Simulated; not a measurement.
# ZrTaS3: a trial structure relaxed, part 4 of 4

Where does this trial cell of ZrTaS3 go when cell and atoms are let free?

DFT PBE, scalar-relativistic, plane waves, PAW.

### 7 Variant: scf.algorithm direct_min

Input file input.yaml:

```yaml
crystal:
  lattice:
    - [4.7129977937, 0.0, 0.0]
    - [0.0, 4.7129977937, 0.0]
    - [0.0, 0.0, 4.7129977937]
  atoms:
    - { symbol: Zr, position: [0.5, 0.5, 0.5], spin: 1.36 }
    - { symbol: Ta, position: [0.0, 0.0, 0.0], spin: 0.19 }
    - { symbol: S, position: [0.5, 0.0, 0.0] }
    - { symbol: S, position: [0.0, 0.5, 0.0] }
    - { symbol: S, position: [0.0, 0.0, 0.5] }
basis:
  ecutwfc: 420
kpoints:
  mp_grid: { grid: [8, 8, 8] }
hamiltonian:
  xc: pbe
scf:
  occupations: { method: gaussian, width: 0.1 }
  algorithm: direct_min
output:
  forces: true
  eigenvalues: true
  stress: true
magnetization:
  spin_polarized: true
relax:
  adjacent_minimum: "off"
  f_tol: 0.01
  max_steps: 80
  cell: { stress_tol: 0.05 }
```

The run is started by

```bash
dft run input.yaml --threads 1 --pin off --max-ram 2560MiB --backend cpu --events-out ev --progress --plain --runs-dir out
```

The program printed:

```text
Warning: RAYON_NUM_THREADS=1 ignored (pool sized by the plan → 1); use --threads N
Engine: dft, x86_64-unknown-linux-gnu
Pseudopotentials: kind: paw
Pseudopotential: Zr, paw, valence charge 12, recommended cutoff 420 eV (normal), Zr.paw
Pseudopotential: Ta, paw, valence charge 13, recommended cutoff 420 eV (normal), Ta.paw
Pseudopotential: S, paw, valence charge 6, recommended cutoff 420 eV (normal), S.paw
Functional definition: PBE
  parameter kappa = 0.804
  parameter beta = 0.06672455060314922
  exchange = pbe_x(kappa = kappa, mu = beta*pi^2/3)
  correlation = pbe_c(beta = beta)
Crystal: 5 atoms, lattice volume = 104.687 Å³
Basis set: ecut = 420 eV, 2103 PW (Γ), exchange–correlation on 64×64×64 points (8 copies of the dense FFT grid, shifted against one another)
Bands: 28, of which v1, the nominal top of the filled ones, is band 22 counted from 1 (21 counted from 0)
Symmetry: 48 space group operations
Space group: Pm-3m (ITA 221), of the structure as read, at distance tolerance 4.7e-5 Å
Magnetic group: BNS 221.92 (UNI 1594), of the structure as read, at distance tolerance 4.7e-5 Å
k-points: 35 of 512
Non-local potential: Zr, projectors of the file, l = 0: 3, l = 1: 2, l = 2: 2, l = 3: 2
Non-local potential: Ta, projectors of the file, l = 0: 3, l = 1: 2, l = 2: 2, l = 3: 1
Non-local potential: S, projectors of the file, l = 0: 2, l = 1: 2, l = 2: 2
PAW form: soft (Blöchl's): semilocal exchange-correlation on the pseudo side does not see the compensation charge
PAW one-centre angular grid: Zr, 590 points (default); XC on 64 Gauss nodes
PAW one-centre angular grid: Ta, 590 points (default); XC on 64 Gauss nodes
PAW one-centre angular grid: S, 110 points (default); XC on 64 Gauss nodes
Initial density: superposition of atomic densities (chi_scale 0.1, normalization cell, long waves kept (reshape's long-wave potential 0.00 eV rms))
Starting moments: Σ|m| = 1.55 μB on 2 of 5 sites
Initial wavefunctions: pseudopotential atomic-orbital guess
Functional: x = pbe(κ = 0.804, μ = 0.2195149727645171), c = pbe(β = 0.06672455060314922)
iter 1 solved again at ethr=1.97e-3 eV; its pass at ethr=1.00e-1 eV (dr2=8.49e-1 eV) is discarded
SCF iter   1: F=—  HF=-16823.792849 eV  |F-HF|=—  |Δ(HF+E_count)|=         —  Δρ=1.72e-2 (↑1.72e-2 ↓1.52e-2)  dr2=8.53e-1  dr2_m=1.14e-2  M=1.524 μB ∫|m|=1.626 μB  β_m=0.30  ethr=1.97e-3  ⟨swp⟩=4.1  Hψ=10099  notcnv=0
Mixer restart at iter 1: flushing history
preconditioner: auto → Kerker (q_TF=auto, 2.352 Å⁻¹)  [metal: Δε(μ)=0.015 eV  Ē_g=7.205 eV  σ=0.100 eV  W_gap=0.08  n_scr=26 (ndim 8)  ℏωp=18.9 eV  f_vac=0.000  D(μ)=5.03/eV (n_scr^D=32)]
spin=Collinear: Kerker preconditioning applied to the charge; magnetization (m = ρ↑ − ρ↓) channel mixes plain (no charge-response kernel on spin).
SCF iter   2: F=—  HF=-16823.807958 eV  |F-HF|=—  |Δ(HF+E_count)|=   1.51e-2  Δρ=1.29e-2 (↑1.29e-2 ↓1.14e-2)  dr2=5.06e-1  dr2_m=8.23e-3  M=1.537 μB ∫|m|=1.654 μB  β_m=0.65  ethr=1.97e-3  ⟨swp⟩=2.4  Hψ=3942  notcnv=0
SCF iter   3: F=—  HF=-16823.797020 eV  |F-HF|=—  |Δ(HF+E_count)|=   1.09e-2  Δρ=2.53e-3 (↑2.53e-3 ↓2.24e-3)  dr2=5.28e-2  dr2_m=9.64e-4  M=1.577 μB ∫|m|=1.749 μB  β_m=0.82  ethr=1.18e-3  ⟨swp⟩=4.6  Hψ=5450  notcnv=0  defer=3
SCF iter   4: F=—  HF=-16823.802624 eV  |F-HF|=—  |Δ(HF+E_count)|=         —  Δρ=2.53e-3 (↑2.53e-3 ↓9.89e-4)  dr2=1.19e-2  dr2_m=1.98e-3  M=1.671 μB ∫|m|=1.865 μB  β_m=0.82  ethr=1.23e-4  ⟨swp⟩=4.4  Hψ=4457  notcnv=0
Mixer restart at iter 4: flushing history
SCF iter   5: F=—  HF=-16823.809865 eV  |F-HF|=—  |Δ(HF+E_count)|=   7.24e-3  Δρ=1.22e-3 (↑1.22e-3 ↓4.74e-4)  dr2=4.62e-3  dr2_m=4.09e-4  M=1.706 μB ∫|m|=1.907 μB  ethr=2.78e-5  ⟨swp⟩=4.0  Hψ=4063  notcnv=0  defer=1
Mixer restart at iter 5: flushing history
iter 6 solved again at ethr=4.00e-7 eV; its pass at ethr=1.07e-5 eV (dr2=1.72e-4 eV) is discarded
SCF iter   6: F=—  HF=-16823.809885 eV  |F-HF|=—  |Δ(HF+E_count)|=   1.96e-5  Δρ=2.57e-4 (↑2.57e-4 ↓1.79e-4)  dr2=1.96e-4  dr2_m=1.23e-5  M=1.696 μB ∫|m|=1.902 μB  ethr=4.00e-7  ⟨swp⟩=3.8  Hψ=8201  notcnv=0
SCF iter   7: F=—  HF=-16823.809922 eV  |F-HF|=—  |Δ(HF+E_count)|=   3.74e-5  Δρ=3.59e-5 (↑2.14e-5 ↓3.59e-5)  dr2=2.14e-6  dr2_m=3.76e-7  M=1.710 μB ∫|m|=1.921 μB  ethr=4.00e-7  ⟨swp⟩=3.1  Hψ=3966  notcnv=0
Mixer restart at iter 7: flushing history
SCF iter   8: F=—  HF=-16823.809922 eV  |F-HF|=—  |Δ(HF+E_count)|=   5.16e-7  Δρ=5.18e-6 (↑5.18e-6 ↓2.02e-6)  dr2=3.76e-8  dr2_m=9.34e-9  M=1.711 μB ∫|m|=1.922 μB  β_m=0.82  ethr=4.98e-9  ⟨swp⟩=3.3  Hψ=4503  notcnv=0
iter 9 did not close the SCF: its close was put off for a magnetic moment that had not settled (scf_convergence_deferred on its scf_iter line)
SCF iter   9: F=-16823.809922 eV  HF=-16823.809922 eV  |F-HF|=2.94e-9  |Δ(HF+E_count)|=   7.75e-9  Δρ=2.06e-6 (↑2.06e-6 ↓1.27e-6)  dr2=6.80e-9  dr2_m=1.94e-9  M=1.711 μB ∫|m|=1.922 μB  β_m=0.91  ethr=8.74e-11  ⟨swp⟩=4.5  Hψ=4741  notcnv=0  defer=1
iter 10 did not close the SCF: its close was put off until two iterations running show no level that it waits for move by more than its bar (scf_convergence_deferred on its scf_iter line)
SCF iter  10: F=-16823.809922 eV  HF=-16823.809922 eV  |F-HF|=4.51e-10  |Δ(HF+E_count)|=   2.88e-9  Δρ=6.58e-7 (↑6.58e-7 ↓2.81e-7)  dr2=8.91e-10  dr2_m=1.28e-10  M=1.711 μB ∫|m|=1.923 μB  β_m=0.96  ethr=1.58e-11  ⟨swp⟩=3.4  Hψ=4612  notcnv=0  defer=2
iter 11 did not close the SCF: its close was put off until two iterations running show no level that it waits for move by more than its bar (scf_convergence_deferred on its scf_iter line)
SCF iter  11: F=-16823.809922 eV  HF=-16823.809922 eV  |F-HF|=6.18e-10  |Δ(HF+E_count)|=  3.38e-10  Δρ=3.96e-7 (↑3.96e-7 ↓1.95e-7)  dr2=7.17e-10  dr2_m=4.58e-11  M=1.711 μB ∫|m|=1.923 μB  β_m=0.97  ethr=2.07e-12  ⟨swp⟩=4.3  Hψ=4368  notcnv=0  defer=1
iter 12 did not close the SCF: its close was put off until two iterations running show no level that it waits for move by more than its bar (scf_convergence_deferred on its scf_iter line)
SCF iter  12: F=-16823.809922 eV  HF=-16823.809922 eV  |F-HF|=2.98e-10  |Δ(HF+E_count)|=    0.00e0  Δρ=2.32e-7 (↑2.32e-7 ↓9.78e-8)  dr2=3.29e-10  dr2_m=1.07e-11  M=1.711 μB ∫|m|=1.923 μB  β_m=0.98  ethr=1.67e-12  ⟨swp⟩=2.1  Hψ=3538  notcnv=0  defer=1
iter 13 did not close the SCF: its close was put off until two iterations running show no level that it waits for move by more than its bar (scf_convergence_deferred on its scf_iter line)
SCF iter  13: F=-16823.809922 eV  HF=-16823.809922 eV  |F-HF|=4.62e-10  |Δ(HF+E_count)|=  2.55e-11  Δρ=3.10e-7 (↑3.10e-7 ↓9.12e-8)  dr2=5.11e-10  dr2_m=1.69e-11  M=1.711 μB ∫|m|=1.923 μB  β_m=0.83  ethr=1.00e-12  ⟨swp⟩=3.7  Hψ=3850  notcnv=0
iter 14 did not close the SCF: its close was put off until two iterations running show no level that it waits for move by more than its bar (scf_convergence_deferred on its scf_iter line)
SCF iter  14: F=-16823.809922 eV  HF=-16823.809922 eV  |F-HF|=1.06e-10  |Δ(HF+E_count)|=  4.00e-11  Δρ=1.46e-7 (↑1.46e-7 ↓4.59e-8)  dr2=1.18e-10  dr2_m=3.43e-12  M=1.711 μB ∫|m|=1.923 μB  β_m=0.91  ethr=1.00e-12  ⟨swp⟩=2.1  Hψ=3538  notcnv=0
SCF iter  15: F=-16823.809922 eV  HF=-16823.809922 eV  |F-HF|=3.64e-12  |Δ(HF+E_count)|=  1.09e-11  Δρ=2.84e-8 (↑2.84e-8 ↓6.46e-9)  dr2=3.16e-12  dr2_m=1.93e-13  M=1.711 μB ∫|m|=1.923 μB  ethr=1.00e-12  ⟨swp⟩=2.2  Hψ=3544  notcnv=0
SCF 1 converged in 15 iterations: F = -16823.809922 eV  dr2 = 3.16e-12
relax step   1: F+E_penalty+E_count = -16823.80992247 eV  Δ(F+E_penalty+E_count) = +0.000e0 eV  max|allowed force component| = 6.300e-29 eV/Å  Δτ_max = 0.0000 Å  P = +1.317 GPa  Ω = 104.687 Å³  (15 SCF iters, dr2 threshold 1.00e-7 eV, accepted)
[... 18 lines left out ...]
relax step   2: F+E_penalty+E_count = -16823.81522689 eV  Δ(F+E_penalty+E_count) = -5.304e-3 eV  max|allowed force component| = 4.917e-30 eV/Å  Δτ_max = 0.0000 Å  P = -0.173 GPa  Ω = 106.260 Å³  energy of the carried Pulay correction = -2.143e-4 eV  (7 SCF iters, dr2 threshold 5.00e-7 eV, accepted)
[... 15 lines left out ...]
relax step   3: F+E_penalty+E_count = -16823.81535415 eV  Δ(F+E_penalty+E_count) = -1.273e-4 eV  max|allowed force component| = 7.520e-30 eV/Å  Δτ_max = 0.0000 Å  P = -0.004 GPa  Ω = 106.074 Å³  energy of the carried Pulay correction = -1.892e-4 eV  (7 SCF iters, dr2 threshold 7.49e-8 eV, accepted)
[... 17 lines left out ...]
relax step   4: F+E_penalty+E_count = -16823.81555585 eV  Δ(F+E_penalty+E_count) = -2.017e-4 eV  max|allowed force component| = 5.647e-30 eV/Å  Δτ_max = 0.0000 Å  P = -0.002 GPa  Ω = 106.074 Å³  stress off target by 2.15e-3 GPa  SCF on the basis re-selected at this cell (its energy is not comparable with the rows above)  (7 SCF iters)
basis re-selected at this cell: Δ(F+E_penalty+E_count) = -2.017e-4 eV, ΔP = +0.002 GPa vs the last step (what re-selecting the basis moved, of the pressure what is left beyond the Pulay correction that the steps carried, after the strain that the cell walked since its last selection, with what the two solves' SCF thresholds leave and, on support functions, any second-order correction that the steps lacked; it is no measure of the basis error at this ecutwfc). This SCF's stress stands 2.15e-3 GPa from its target on what of the cell is left free (relax.cell.stress_tol is 5.00e-2 GPa) and its largest allowed force component is 5.65e-30 eV/Å (relax.f_tol is 1.00e-2 eV/Å): within both
SCF converged after 7 iterations
Magnetization: 1.7609 μB (22.3805 up, 20.6195 down)
Absolute magnetization: 1.9772 μB (∫|ρ↑−ρ↓|, with the PAW one-centre terms)
Spin contamination: 0.0655 ħ² per cell (⟨S²⟩ above its minimum at these occupations)
Per-site moments (μB) at R_I (Å): [(1.291865766457717, 1.3807421235925537), (0.07592556481039472, 0.9763321186622087), (-0.028594299163371185, 0.9763321186622087), (-0.028594299163371216, 0.9763321186622087), (-0.0285942991633712, 0.9763321186622087)]
Free energy (F): -16823.815556 eV
Harris-Foulkes:  -16823.815556 eV  (|F-HF|=3.64e-12)
Internal energy: -16823.790000 eV  (E = F + TS)
E sigma→0 (E₀):  -16823.802778 eV
Entropy (-TS):   -0.025556 eV (-5.111 meV/atom)
Fermi energy:    10.755828 eV
--- Per-component energies (eV) ---
  E_band       = -327.317943
  E_kinetic    = 1018.850532
  E_local      = -2061.303780  (includes V_loc(G=0)·N_el)
  E_nonlocal   = 182.293875
  E_hartree    = 698.925420
  E_xc         = -670.199606
  E_vxc        = -655.672529  (∫ρ·V_xc dr)
  E_paw        = -13152.605330  (= ΣΔE_a)
  E_vpaw       = -209.337044  (= ΣTr[D̂ρ^β])
  E_aug_tail   = 0.000177  (compensation charges beyond the density's cutoff)
  E_ewald      = -2839.751287
  E_smearing   = -0.025556  (= −TS)
  E_closure    = 0.000000  (closes the sum)
  Σ components = -16823.815556   (vs F -16823.815556, Δ=0.00e0)
--- Forces (eV/Å), atoms counted from 1 ---
  atom   1  Zr     0.00000000     0.00000000    -0.00000000
  atom   2  Ta    -0.00000000    -0.00000000    -0.00000000
  atom   3  S     -0.00000000     0.00000000    -0.00000000
  atom   4  S      0.00000000     0.00000000     0.00000000
  atom   5  S      0.00000000     0.00000000     0.00000000
  max |Σ_I F_I| component: 8.58e-30 eV/Å
--- Stress (GPa, compression-positive) ---
       -0.002147       0.000000       0.000000
        0.000000      -0.002147       0.000000
        0.000000       0.000000      -0.002147
  P = ⅓ Tr σ = -0.0021 GPa (-0.021 kbar)
--- Band table (eV; the first three rows and the last of 70) ---
  k-point 0 ↑: bands = ["-58.3522", "-40.2590", "-24.9679", "-24.9679", "-24.9679", "-18.2797", "-18.2797", "-18.2797", "-4.3917", "-2.7543", "-2.7543", "5.4317", "5.4317", "5.4317", "7.9910", "7.9910", "7.9910", "8.8631", "8.8631", "8.8631", "8.8900", "8.8900", "8.8900", "9.6046", "9.6046", "10.2528", "11.0602", "11.0602"]
[... 3 lines left out ...]
--- Relaxed structure (3 steps of the walk, 3 accepted, 1 SCFs on fresh bases) ---
  F+E_penalty+E_count = -16823.81555585 eV   max|allowed force component| = 5.647e-30 eV/Å   (the final SCF, on the basis selected at the relaxed cell)
  cell:  # Å, volume = 106.0745 Å³
    - [4.73373148442283, 6.419766481290786e-35, 2.8888949165808538e-34]
    - [6.419766481290786e-35, 4.73373148442283, 0.0]
    - [2.8888949165808538e-34, 0.0, 4.73373148442283]
  atoms:
    - { symbol: Zr, position: [0.5, 0.5, 0.5] }
    - { symbol: Ta, position: [-3.7458871394289126e-36, 1.4898414758914744e-37, 4.788776172577906e-37] }
    - { symbol: S, position: [0.5, 1.4898414759553456e-37, -1.0641724827879694e-37] }
    - { symbol: S, position: [5.108027917236807e-37, 0.5, -2.6604312069699594e-37] }
    - { symbol: S, position: [5.10802791728227e-37, 1.489841475935512e-37, 0.5] }
```

It took 84 s on 1 thread of Intel Xeon Platinum 8488C (Sapphire Rapids), shared host; peak memory 0.81 GiB.

```
    run     ending  energy change  pressure (GPa)  gap (eV)  abs. moment (μB)  force (eV/Å)  cycles  time
 step 6  converged              0             0.0      0.00              1.98          0.00       -  32 s
variant  converged   0.0 meV/atom             0.0      0.00              1.98          0.00       -  84 s
```

The changed solver doesn't alter the result here (within 0.5 meV/atom). Cost: 84 s against 32 s.

### 8 Outcome

The summary covers parts 1 to 4. Changes of volume or cell count from the first structure of part 1.

| quantity | value |
| --- | --- |
| symmetry at the end (tolerance 0.05 Å) | space group Pm-3m (No. 221) |
| conventional cell | a = 4.734 Å, b = 4.734 Å, c = 4.734 Å, α = 90.00°, β = 90.00°, γ = 90.00° |
| volume | 21.21 Å³/atom |
| energy over the elements | -0.31 eV/atom |
| gap on the mesh | none (metal) |
| total moment | 1.76 μB/cell |

In words: The space group Pm-3m (No. 221) is kept, and the volume per atom grows by 25.4 % from the first guess. A negative formation energy is needed for stability but isn't enough; other structures and compounds were not set against it here. No finished test with a distortion of lower symmetry is shown, so the end may be a saddle point. The runs treat Ta without spin-orbit coupling. An odd count of electrons in a cell without spin polarisation forces a partly filled band, so those cells are metals by count; spin or a larger cell could change that. Other magnetic orders were not searched.
